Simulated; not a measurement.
# BP2: a trial structure relaxed, part 2 of 4

The task: take a trial cell of BP2 to zero force and stress.

DFT PBE, scalar-relativistic, plane waves, PAW.

## 3. A loose first relaxation

input.yaml: that of step 2 with these lines changed.

```diff
@@ -23 +23,6 @@
   eigenvalues: true
+relax:
+  adjacent_minimum: "off"
+  f_tol: 0.04
+  max_steps: 70
+  cell: { stress_2d_tol: 0.16 }
```

Started as:

```console
dft run input.yaml --threads 1 --pin off --max-ram 2048MiB --backend cpu --events-out ev --progress --plain --runs-dir out
```

The program printed:

```text
Warning: crystal.periodic: the lattice vector that does not repeat stood 0.000° off the slab's normal, 16.000 Å along it as the deck builds it. The run solves the slab on a vector along the normal, 27.786 Å long, with every atom where it was (on the deck's vector they left 14.01 Å outside them, and the widest stretch free of ions among them is 1.03 Å). A fractional position that the run reports is one of the run's cell, which starts as this one, and not of the deck's: it goes into a deck with that cell's vectors. The slab on that cell runs as it stands in a deck that lists each atom with its symbol and moment, types crystal.periodic and leaves out crystal.checkpoint, crystal.saddle_side, crystal.structure_sha256, crystal.space_group, crystal.setting, crystal.reduce_to_primitive, crystal.supercell, crystal.defects and each atom's wyckoff. Where those keys changed the vectors of the plane, lay the indices of each lattice_plane and lattice_line anew on these rows. Along the normal they count this vector already. An outside_sphere can name other atoms there (type this run's as sites). In the order of the run's atom list the slab is: crystal.lattice: [[2.93841697, 0.0, 0.0], [-1.46920848, 2.5447436, 0.0], [0.0, -0.0, 27.78633984]]; position: [0.0, 0.0, 0.28907277627250094]; position: [0.66666667, 0.33333333, 0.32377725932254336]; position: [0.33333333, 0.66666667, 0.2520452524631614];
Warning: the atoms were moved onto the symmetric positions of the space group found under crystal.symmetry.tolerance 1.0e-5 (fractional; no operation is sought that the atoms, as they stand in a round, miss by more than twice it, and no atom is moved by as much as it), and the run uses the moved positions. Before a round's move an operation carried an atom to 2.94e-8 Å from where it should land, the largest such distance. Atom 1 (counting from 0) moved farthest, by 1.70e-8 Å; the longest move in fractions of the cell, of whichever atom, is 4.7e-4 of the tolerance, in 1 round. To run the atoms as typed, lower crystal.symmetry.tolerance until the operations that they miss are no longer found, or set crystal.symmetry.detect: false (a key that needs symmetry detection or time reversal refuses this as the deck is read). The cell that the run holds for the slab and the positions used, fractions of it, in the order of the run's atom list, to be typed as slab_cell_height_set says: crystal.lattice: [[2.9384168874785783, -2.886751352241231e-9, 0.0], [-1.4692084412392892, 2.544743672909025, 0.0], [0.0, 0.0, 27.78633984]]; position: [0.0, 0.0, 0.28907277627250094]; position: [0.6666666666666666, 0.3333333333333333, 0.32377725932254336]; position: [0.3333333333333333, 0.6666666666666666, 0.2520452524631614]; The lattice was moved too: crystal.lattice misses the space group found at crystal.symmetry.tolerance 1.0e-5 in a digit that the deck types, which is why this is a warning: making the lattice exact moves one of its numbers by a whole unit of that number's last typed decimal, or more. The operation that it misses by the most changes a squared length by the fraction 9.92e-8. The run uses the lattice that is a stretch of the typed one, with no rotation, onto the one that keeps every operation to a double's rounding (on a very oblique basis the stretch itself rounds by more); the deck's lattice vector that moved farthest moved by 8.26e-8 Å. To run the lattice as typed, set crystal.symmetry.tolerance under 3.92e-9, the least fraction by which an operation that the lattice misses changes a squared length (the same key also sets how far an atom may lie from its image, so lowering it can lose operations that the atoms keep only within it), or set crystal.symmetry.detect: false, as for the atoms. crystal.lattice made exact, in Å and degrees: [[2.9384168874785783, -2.886751352241231e-9, 0.0], [-1.4692084412392892, 2.544743672909025, 0.0], [0.0, 0.0, 27.78633984]]. It is of the cell that the run set for the slab: pasted over the deck's crystal.lattice together with the atoms' positions on it (this notice's atoms.positions_frac where the atoms moved, else slab_cell_height_set's deck.positions_frac) it runs the same cell (given as lengths and angles, that cell in the form's own orientation, a rigid turn of the misfit's size from the one run here, for which a checkpoint.post_process_only pass over this run's state can be refused: where this run relaxes nothing, give such a pass this deck's own crystal.lattice, as typed; behind a relaxation, as crystal.lattice, the state's own cell, identity.cell in its checkpoint.json), and a matrix so pasted ends this notice, except on a very skew basis of the lattice, where the rounding of the pasted numbers themselves can read as a misfit: the cell is then moved again, and that move is told again. The lattice as run is in this notice's lattice.as_run_ang field (Run.prep()["deck_notices"] in Python, the deck_notice line of an events file, deck_notices of dft run --dry-run=json, or deck_notices in record.json in the deck's checkpoint.write directory).
Warning: RAYON_NUM_THREADS=1 ignored (pool sized by the plan → 1); use --threads N
crystal.periodic: the lattice vector that does not repeat stood 0.000° off the slab's normal, 16.000 Å along it as the deck builds it. The run solves the slab on a vector along the normal, 27.786 Å long, with every atom where it was (on the deck's vector they left 14.01 Å outside them, and the widest stretch free of ions among them is 1.03 Å). A fractional position that the run reports is one of the run's cell, which starts as this one, and not of the deck's: it goes into a deck with that cell's vectors. The slab on that cell runs as it stands in a deck that lists each atom with its symbol and moment, types crystal.periodic and leaves out crystal.checkpoint, crystal.saddle_side, crystal.structure_sha256, crystal.space_group, crystal.setting, crystal.reduce_to_primitive, crystal.supercell, crystal.defects and each atom's wyckoff. Where those keys changed the vectors of the plane, lay the indices of each lattice_plane and lattice_line anew on these rows. Along the normal they count this vector already. An outside_sphere can name other atoms there (type this run's as sites). In the order of the run's atom list the slab is: crystal.lattice: [[2.93841697, 0.0, 0.0], [-1.46920848, 2.5447436, 0.0], [0.0, -0.0, 27.78633984]]; position: [0.0, 0.0, 0.28907277627250094]; position: [0.66666667, 0.33333333, 0.32377725932254336]; position: [0.33333333, 0.66666667, 0.2520452524631614];
Engine: dft, aarch64-unknown-linux-gnu
Pseudopotentials: kind: paw
Pseudopotential: B, paw, valence charge 3, recommended cutoff 420 eV (normal), B.paw
Pseudopotential: P, paw, valence charge 5, recommended cutoff 420 eV (normal), P.paw
Functional definition: PBE
  parameter kappa = 0.804
  parameter beta = 0.06672455060314922
  exchange = pbe_x(kappa = kappa, mu = beta*pi^2/3)
  correlation = pbe_c(beta = beta)
Crystal: 3 atoms, lattice volume = 207.773 Å³
Basis set: ecut = 420 eV, 3993 PW (Γ), exchange–correlation on 40×40×384 points (8 copies of the dense FFT grid, shifted against one another)
Bands: 11, of which v1, the nominal top of the filled ones, is band 7 counted from 1 (6 counted from 0)
Symmetry: 6 space group operations
Space group: P3m1 (ITA 156), of the structure as read, at distance tolerance 5.9e-5 Å
k-points: 7 of 36 (time reversal used)
Non-local potential: B, projectors of the file, l = 0: 2, l = 1: 2, l = 2: 1
Non-local potential: P, projectors of the file, l = 0: 2, l = 1: 2, l = 2: 2
PAW form: soft (Blöchl's): semilocal exchange-correlation on the pseudo side does not see the compensation charge
PAW one-centre angular grid: B, 110 points (default); XC on 64 Gauss nodes
PAW one-centre angular grid: P, 110 points (default); XC on 64 Gauss nodes
Initial density: superposition of atomic densities (neutral atoms: chi_scale 0, normalization atom), corrected by the library's trained network
Initial wavefunctions: pseudopotential atomic-orbital guess
Functional: x = pbe(κ = 0.804, μ = 0.2195149727645171), c = pbe(β = 0.06672455060314922)
SCF iter   1: F=—  HF=-1664.509462 eV  |F-HF|=—  |Δ(HF+E_count)|=         —  Δρ=4.56e-3  dr2=7.54e-2  ethr=1.77e-3  ⟨swp⟩=13.4  Hψ=962  notcnv=0
preconditioner: auto → LDOS  [insulator: Δε(μ)=0.333 eV  Ē_g=10.774 eV  σ=0.100 eV  W_gap=0.67  n_scr=14 (ndim 8)  ℏωp=9.3 eV  f_vac=0.760  D(μ)=3.12/eV (n_scr^D=14)  ε∞_Penn≈1.7  β→1.0]
SCF iter   2: F=—  HF=-1664.489673 eV  |F-HF|=—  |Δ(HF+E_count)|=   1.98e-2  Δρ=2.64e-3  dr2=2.48e-2  ethr=5.80e-4  ⟨swp⟩=4.1  Hψ=267  notcnv=0  defer=1
SCF iter   3: F=—  HF=-1664.486126 eV  |F-HF|=—  |Δ(HF+E_count)|=   3.55e-3  Δρ=7.46e-4  dr2=1.99e-3  ethr=1.90e-4  ⟨swp⟩=3.0  Hψ=179  notcnv=0  defer=1
SCF iter   4: F=—  HF=-1664.486121 eV  |F-HF|=—  |Δ(HF+E_count)|=   5.29e-6  Δρ=2.34e-4  dr2=2.63e-4  ethr=1.53e-5  ⟨swp⟩=2.9  Hψ=150  notcnv=0  defer=1
SCF iter   5: F=—  HF=-1664.486099 eV  |F-HF|=—  |Δ(HF+E_count)|=   2.11e-5  Δρ=4.86e-5  dr2=1.93e-5  ethr=2.02e-6  ⟨swp⟩=3.0  Hψ=172  notcnv=0  defer=1
SCF iter   6: F=—  HF=-1664.486120 eV  |F-HF|=—  |Δ(HF+E_count)|=   2.06e-5  Δρ=2.25e-5  dr2=9.04e-6  ethr=1.48e-7  ⟨swp⟩=3.0  Hψ=139  notcnv=0  defer=1
SCF iter   7: F=—  HF=-1664.486120 eV  |F-HF|=—  |Δ(HF+E_count)|=   1.49e-7  Δρ=1.10e-5  dr2=4.96e-7  ethr=6.96e-8  ⟨swp⟩=1.4  Hψ=87  notcnv=0  defer=1
SCF iter   8: F=—  HF=-1664.486121 eV  |F-HF|=—  |Δ(HF+E_count)|=   6.55e-7  Δρ=3.69e-6  dr2=2.14e-7  ethr=7.69e-10  ⟨swp⟩=16.1  Hψ=665  notcnv=0
SCF iter   9: F=-1664.486121 eV  HF=-1664.486121 eV  |F-HF|=1.05e-8  |Δ(HF+E_count)|=   2.81e-8  Δρ=1.69e-6  dr2=4.87e-8  ethr=7.69e-10  ⟨swp⟩=8.0  Hψ=380  notcnv=0
SCF 1 converged in 9 iterations: F = -1664.486121 eV  dr2 = 4.87e-8
relax step   1: F+E_penalty+E_count = -1664.48612061 eV  Δ(F+E_penalty+E_count) = +0.000e0 eV  max|allowed force component| = 3.614e0 eV/Å  Δτ_max = 0.0000 Å  P = +11.165 N/m  Ω = 207.773 Å³  fix = [c, alpha, beta]  reactions: c +0.000 N/m  (9 SCF iters, dr2 threshold 1.00e-7 eV, accepted)
Crystal: 3 atoms, lattice volume = 208.315 Å³
Initial density: handed on by an earlier stage of this run
Initial wavefunctions: those handed on with the density
iter 1 solved again at ethr=3.56e-4 eV; its pass at ethr=3.10e-3 eV (dr2=4.63e-2 eV) is discarded
SCF iter   1: F=—  HF=-1665.033471 eV  |F-HF|=—  |Δ(HF+E_count)|=         —  Δρ=3.42e-3  dr2=4.18e-2  ethr=3.56e-4  ⟨swp⟩=2.1  Hψ=877  notcnv=0
preconditioner: auto → LDOS  [metal: Δε(μ)=0.088 eV  Ē_g=10.371 eV  σ=0.100 eV  W_gap=0.42  n_scr=14 (ndim 8)  ℏωp=9.3 eV  f_vac=0.751  D(μ)=2.67/eV (n_scr^D=12)  β→1.0]
SCF iter   2: F=—  HF=-1665.022159 eV  |F-HF|=—  |Δ(HF+E_count)|=   1.13e-2  Δρ=1.48e-3  dr2=6.71e-3  ethr=3.22e-4  ⟨swp⟩=3.6  Hψ=167  notcnv=0
SCF iter   3: F=—  HF=-1665.022380 eV  |F-HF|=—  |Δ(HF+E_count)|=   2.21e-4  Δρ=2.98e-4  dr2=4.23e-4  ethr=5.16e-5  ⟨swp⟩=3.4  Hψ=188  notcnv=0  defer=1
SCF iter   4: F=—  HF=-1665.022451 eV  |F-HF|=—  |Δ(HF+E_count)|=   7.13e-5  Δρ=1.16e-4  dr2=5.06e-5  ethr=3.26e-6  ⟨swp⟩=2.9  Hψ=151  notcnv=0  defer=1
SCF iter   5: F=—  HF=-1665.022493 eV  |F-HF|=—  |Δ(HF+E_count)|=   4.20e-5  Δρ=3.93e-5  dr2=1.30e-5  ethr=3.89e-7  ⟨swp⟩=2.9  Hψ=156  notcnv=0  defer=1
SCF iter   6: F=—  HF=-1665.022495 eV  |F-HF|=—  |Δ(HF+E_count)|=   1.95e-6  Δρ=1.25e-5  dr2=2.82e-6  ethr=1.00e-7  ⟨swp⟩=2.4  Hψ=131  notcnv=0  defer=1
SCF iter   7: F=—  HF=-1665.022496 eV  |F-HF|=—  |Δ(HF+E_count)|=   2.40e-7  Δρ=6.03e-6  dr2=4.77e-7  ethr=2.17e-8  ⟨swp⟩=2.0  Hψ=106  notcnv=0  defer=1
SCF iter   8: F=-1665.022496 eV  HF=-1665.022496 eV  |F-HF|=4.01e-8  |Δ(HF+E_count)|=   1.08e-7  Δρ=1.50e-6  dr2=5.33e-9  ethr=2.31e-9  ⟨swp⟩=11.6  Hψ=604  notcnv=0
SCF 2 converged in 8 iterations: F = -1665.022496 eV  dr2 = 5.33e-9
relax step   2: F+E_penalty+E_count = -1665.02249569 eV  Δ(F+E_penalty+E_count) = -5.364e-1 eV  max|allowed force component| = 2.108e0 eV/Å  Δτ_max = 0.0940 Å  P = +3.649 N/m  Ω = 208.315 Å³  energy of the carried Pulay correction = -6.026e-5 eV  fix = [c, alpha, beta]  reactions: c +0.000 N/m  (8 SCF iters, dr2 threshold 3.00e-7 eV, accepted)
Crystal: 3 atoms, lattice volume = 195.985 Å³
Basis set: ecut = 420 eV, 3849 PW (Γ), exchange–correlation on 40×40×384 points (8 copies of the dense FFT grid, shifted against one another)
iter 1 solved again at ethr=1.06e-3 eV; its pass at ethr=3.10e-3 eV (dr2=1.38e-1 eV) is discarded
SCF iter   1: F=—  HF=-1665.222556 eV  |F-HF|=—  |Δ(HF+E_count)|=         —  Δρ=8.68e-3  dr2=1.38e-1  ethr=1.06e-3  ⟨swp⟩=1.1  Hψ=956  notcnv=0
preconditioner: auto → LDOS  [insulator: Δε(μ)=0.321 eV  Ē_g=10.038 eV  σ=0.100 eV  W_gap=0.83  n_scr=14 (ndim 8)  ℏωp=9.6 eV  f_vac=0.736  D(μ)=1.18/eV (n_scr^D=8)  ε∞_Penn≈1.9  β→1.0]
SCF iter   2: F=—  HF=-1665.194827 eV  |F-HF|=—  |Δ(HF+E_count)|=   2.77e-2  Δρ=2.73e-3  dr2=2.46e-2  ethr=1.06e-3  ⟨swp⟩=3.6  Hψ=168  notcnv=0
SCF iter   3: F=—  HF=-1665.191277 eV  |F-HF|=—  |Δ(HF+E_count)|=   3.55e-3  Δρ=1.66e-3  dr2=1.04e-2  ethr=1.89e-4  ⟨swp⟩=3.1  Hψ=184  notcnv=0
SCF iter   4: F=—  HF=-1665.190121 eV  |F-HF|=—  |Δ(HF+E_count)|=   1.16e-3  Δρ=7.45e-4  dr2=1.02e-3  ethr=7.99e-5  ⟨swp⟩=2.9  Hψ=165  notcnv=0
SCF iter   5: F=—  HF=-1665.189930 eV  |F-HF|=—  |Δ(HF+E_count)|=   1.91e-4  Δρ=1.70e-4  dr2=6.71e-5  ethr=7.88e-6  ⟨swp⟩=3.0  Hψ=150  notcnv=0
SCF iter   6: F=—  HF=-1665.189954 eV  |F-HF|=—  |Δ(HF+E_count)|=   2.39e-5  Δρ=3.36e-5  dr2=2.93e-6  ethr=5.16e-7  ⟨swp⟩=2.7  Hψ=136  notcnv=0
SCF iter   7: F=—  HF=-1665.189955 eV  |F-HF|=—  |Δ(HF+E_count)|=   1.43e-6  Δρ=8.45e-6  dr2=8.61e-7  ethr=2.25e-8  ⟨swp⟩=3.7  Hψ=168  notcnv=0
iter 8 did not close the SCF: its close was put off until two iterations running show no level that it waits for move by more than its bar (scf_convergence_deferred on its scf_iter line)
SCF iter   8: F=-1665.189955 eV  HF=-1665.189955 eV  |F-HF|=6.80e-8  |Δ(HF+E_count)|=   1.61e-7  Δρ=3.38e-6  dr2=1.88e-7  ethr=2.31e-9  ⟨swp⟩=11.7  Hψ=584  notcnv=0
iter 9 did not close the SCF: its close was put off until two iterations running show no level that it waits for move by more than its bar (scf_convergence_deferred on its scf_iter line)
SCF iter   9: F=-1665.189955 eV  HF=-1665.189955 eV  |F-HF|=9.81e-9  |Δ(HF+E_count)|=   8.16e-8  Δρ=7.00e-7  dr2=7.21e-9  ethr=1.45e-9  ⟨swp⟩=5.1  Hψ=336  notcnv=0
SCF iter  10: F=-1665.189956 eV  HF=-1665.189956 eV  |F-HF|=1.70e-9  |Δ(HF+E_count)|=   1.43e-8  Δρ=1.28e-7  dr2=1.22e-10  ethr=5.55e-11  ⟨swp⟩=3.3  Hψ=274  notcnv=0
SCF 3 converged in 10 iterations: F = -1665.189956 eV  dr2 = 1.22e-10
relax step   3: F+E_penalty+E_count = -1665.18995551 eV  Δ(F+E_penalty+E_count) = -1.675e-1 eV  max|allowed force component| = 4.256e-1 eV/Å  Δτ_max = 0.1998 Å  P = +0.239 N/m  Ω = 195.985 Å³  energy of the carried Pulay correction = +1.351e-3 eV  fix = [c, alpha, beta]  reactions: c +0.000 N/m  (10 SCF iters, dr2 threshold 3.00e-7 eV, accepted)
[... 15 lines left out ...]
relax step   4: F+E_penalty+E_count = -1665.19346785 eV  Δ(F+E_penalty+E_count) = -3.512e-3 eV  max|allowed force component| = 2.045e-1 eV/Å  Δτ_max = 0.0515 Å  P = +0.853 N/m  Ω = 192.112 Å³  energy of the carried Pulay correction = +1.813e-3 eV  fix = [c, alpha, beta]  reactions: c +0.000 N/m  (8 SCF iters, dr2 threshold 3.00e-7 eV, accepted)
[... 16 lines left out ...]
relax step   5: F+E_penalty+E_count = -1665.20038092 eV  Δ(F+E_penalty+E_count) = -6.913e-3 eV  max|allowed force component| = 9.932e-2 eV/Å  Δτ_max = 0.0198 Å  P = +0.382 N/m  Ω = 194.302 Å³  energy of the carried Pulay correction = +1.551e-3 eV  fix = [c, alpha, beta]  reactions: c +0.000 N/m  (9 SCF iters, dr2 threshold 3.00e-7 eV, accepted)
[... 15 lines left out ...]
relax step   6: F+E_penalty+E_count = -1665.20117152 eV  Δ(F+E_penalty+E_count) = -7.906e-4 eV  max|allowed force component| = 7.494e-2 eV/Å  Δτ_max = 0.0149 Å  P = -0.190 N/m  Ω = 195.794 Å³  energy of the carried Pulay correction = +1.374e-3 eV  fix = [c, alpha, beta]  reactions: c -0.000 N/m  (9 SCF iters, dr2 threshold 3.00e-7 eV, accepted)
[... 11 lines left out ...]
relax step   7: F+E_penalty+E_count = -1665.20161138 eV  Δ(F+E_penalty+E_count) = -4.399e-4 eV  max|allowed force component| = 3.234e-2 eV/Å  Δτ_max = 0.0067 Å  P = +0.033 N/m  Ω = 195.155 Å³  energy of the carried Pulay correction = +1.450e-3 eV  fix = [c, alpha, beta]  reactions: c +0.000 N/m  (7 SCF iters, dr2 threshold 3.00e-7 eV, accepted)
Initial wavefunctions: pseudopotential atomic-orbital guess (no wavefunctions were taken with the density)
iter 1 solved again at ethr=1.73e-7 eV; its pass at ethr=3.10e-3 eV (dr2=2.25e-5 eV) is discarded
SCF iter   1: F=—  HF=-1665.200803 eV  |F-HF|=—  |Δ(HF+E_count)|=         —  Δρ=3.36e-5  dr2=2.52e-7  ethr=1.73e-7  ⟨swp⟩=6.3  Hψ=1378  notcnv=0
preconditioner: auto → LDOS  [insulator: Δε(μ)=0.523 eV  Ē_g=9.988 eV  σ=0.100 eV  W_gap=0.84  n_scr=14 (ndim 8)  ℏωp=9.6 eV  f_vac=0.739  D(μ)=1.24/eV (n_scr^D=8)  ε∞_Penn≈1.9  β→1.0]
SCF iter   2: F=—  HF=-1665.200841 eV  |F-HF|=—  |Δ(HF+E_count)|=   3.79e-5  Δρ=3.73e-6  dr2=1.49e-7  ethr=1.94e-9  ⟨swp⟩=3.4  Hψ=173  notcnv=0
SCF iter   3: F=—  HF=-1665.200841 eV  |F-HF|=—  |Δ(HF+E_count)|=   5.28e-9  Δρ=3.20e-6  dr2=1.85e-7  ethr=1.15e-9  ⟨swp⟩=2.4  Hψ=113  notcnv=0
SCF iter   4: F=—  HF=-1665.200841 eV  |F-HF|=—  |Δ(HF+E_count)|=   9.21e-9  Δρ=1.19e-6  dr2=7.64e-9  ethr=1.15e-9  ⟨swp⟩=2.0  Hψ=94  notcnv=0
SCF iter   5: F=—  HF=-1665.200841 eV  |F-HF|=—  |Δ(HF+E_count)|=   4.22e-9  Δρ=5.17e-7  dr2=1.43e-9  ethr=5.88e-11  ⟨swp⟩=3.7  Hψ=156  notcnv=0
SCF iter   6: F=—  HF=-1665.200841 eV  |F-HF|=—  |Δ(HF+E_count)|=   2.56e-9  Δρ=2.77e-7  dr2=4.47e-10  ethr=1.10e-11  ⟨swp⟩=1.7  Hψ=98  notcnv=0
SCF iter   7: F=-1665.200841 eV  HF=-1665.200841 eV  |F-HF|=1.16e-10  |Δ(HF+E_count)|=   1.22e-9  Δρ=6.11e-8  dr2=2.88e-11  ethr=1.64e-12  ⟨swp⟩=12.7  Hψ=514  notcnv=0
SCF 8 converged in 7 iterations: F = -1665.200841 eV  dr2 = 2.88e-11
relax step   8: F+E_penalty+E_count = -1665.20084109 eV  Δ(F+E_penalty+E_count) = +7.703e-4 eV  max|allowed force component| = 3.211e-2 eV/Å  Δτ_max = 0.0000 Å  P = +0.001 N/m  Ω = 195.155 Å³  fix = [c, alpha, beta]  reactions: c +0.000 N/m  stress off target by 5.74e-4 N/m on what of the cell is left free  SCF on the basis re-selected at this cell (its energy is not comparable with the rows above)  (7 SCF iters)
basis re-selected at this cell: Δ(F+E_penalty+E_count) = +7.703e-4 eV, ΔP = -0.033 N/m vs the last step (what re-selecting the basis moved, of the pressure what is left beyond the Pulay correction that the steps carried, after the strain that the cell walked since its last selection, with what the two solves' SCF thresholds leave and, on support functions, any second-order correction that the steps lacked; it is no measure of the basis error at this ecutwfc). This SCF's stress stands 5.74e-4 N/m from its target on what of the cell is left free (relax.cell.stress_2d_tol is 1.60e-1 N/m) and its largest allowed force component is 3.21e-2 eV/Å (relax.f_tol is 4.00e-2 eV/Å): within both
SCF converged after 7 iterations
Free energy (F): -1665.200841 eV
Harris-Foulkes:  -1665.200841 eV  (|F-HF|=1.16e-10)
Internal energy: -1665.194641 eV  (E = F + TS)
E sigma→0 (E₀):  -1665.197741 eV
Entropy (-TS):   -0.006200 eV (-2.067 meV/atom)
Fermi energy:    -5.122075 eV
--- Per-component energies (eV) ---
  E_band       = -149.267581
  E_kinetic    = 187.394748
  E_local      = -12009.946074  (includes V_loc(G=0)·N_el)
  E_nonlocal   = 78.939578
  E_hartree    = 5885.190786
  E_xc         = -154.115667
  E_vxc        = -158.509525  (∫ρ·V_xc dr)
  E_paw        = -1217.003714  (= ΣΔE_a)
  E_vpaw       = -17.527720  (= ΣTr[D̂ρ^β])
  E_aug_tail   = 0.000004  (compensation charges beyond the density's cutoff)
  E_ewald      = 5564.345698
  E_smearing   = -0.006200  (= −TS)
  E_closure    = 0.000000  (closes the sum)
  Σ components = -1665.200841   (vs F -1665.200841, Δ=0.00e0)
--- Forces (eV/Å), atoms counted from 1 ---
  atom   1  B     -0.00000000    -0.00000000    -0.00075082
  atom   2  P     -0.00000000    -0.00000000    -0.03135835
  atom   3  P      0.00000000     0.00000000     0.03210844
  max |Σ_I F_I| component: 7.31e-7 eV/Å
--- 2D stress c σ (N/m, compression-positive) ---
        0.000574      -0.000000      -0.000000
       -0.000000       0.000574       0.000000
       -0.000000       0.000000       0.000000
  P = ½ c Tr σ = 0.0006 N/m
--- Band table (eV; the first three rows and the last of 7) ---
  k-point 0: bands = ["-21.3693", "-18.3250", "-11.7324", "-7.6412", "-3.5794", "-3.5794", "-1.2307 (-1.2307°)", "-1.2307 (-1.2307°)", "-1.1326 (-1.1330°)", "-0.4060", "0.5236"]
  k-point 1: bands = ["-20.7665", "-17.7116", "-11.1752", "-7.2185", "-6.8477", "-5.0515", "-3.7280", "-1.3458", "-0.4656 (-0.4659°)", "-0.1554", "0.2325"]
  k-point 2: bands = ["-18.9828", "-15.9673", "-11.5651", "-9.7025", "-8.3706", "-6.5877", "-5.5743", "-2.4858", "-2.3312", "-0.3703", "0.7652"]
  k-point 6: bands = ["-14.8414", "-14.8410", "-13.6424", "-10.8826", "-10.0969", "-10.0963", "-5.7403", "-5.7400", "-2.5918", "0.7383", "0.9523"]
  ° read free of the cell's end (the report's vacuum.weakly_bound_levels)
--- Relaxed structure (7 steps of the walk, 7 accepted, 1 SCFs on fresh bases) ---
  F+E_penalty+E_count = -1665.20084109 eV   max|allowed force component| = 3.211e-2 eV/Å   (the final SCF, on the basis selected at the relaxed cell)
  cell:  # Å, volume = 195.1546 Å³
    - [2.847792604784639, -2.797720499345245e-9, 1.2432362815901859e-81]
    - [-1.4238962999694225, 2.4662607418518157, -8.277872390265183e-82]
    - [1.1756325646776037e-80, -2.251183379132288e-81, 27.78633984]
  atoms:
    - { symbol: B, position: [2.281349776673831e-19, -1.5581908640615298e-19, 0.2883015632103782] }
    - { symbol: P, position: [0.6666666666666666, 0.3333333333333333, 0.3355640676090434] }
    - { symbol: P, position: [0.33333333333333326, 0.6666666666666665, 0.2410296572387839] }
```

Wall time 22 s (1 thread of Arm Neoverse V2, shared host); peak memory 0.34 GiB.

Relaxation path:

```csv
step,energy from step 1 (eV/cell),largest force component (eV/Å),area (Å²)
1,0.0000,3.6142,7.478
2,-0.5364,2.1083,7.497
3,-0.7038,0.4256,7.053
4,-0.7073,0.2045,6.914
5,-0.7143,0.0993,6.993
6,-0.7151,0.0749,7.046
7,-0.7155,0.0323,7.023
8,-0.7147,0.0321,7.023
```

Step 1 is the start. The plane-wave basis is chosen anew at step 8, where the geometry repeats and the energy can jump. The program itself set the box along c to 27.8 Å, to cut off the images.

```csv
,before,after
a (Å),2.938,2.848
b (Å),2.938,2.848
γ (°),120.0,120.0
area (Å²/atom),2.49,2.34
thickness between outermost nuclei (Å),1.99,2.63
shortest distance (Å),1.951,2.104
layer group,p3m1 (No. 69),p-3m1 (No. 72)
```

(Part 2 of 4 ends here.)
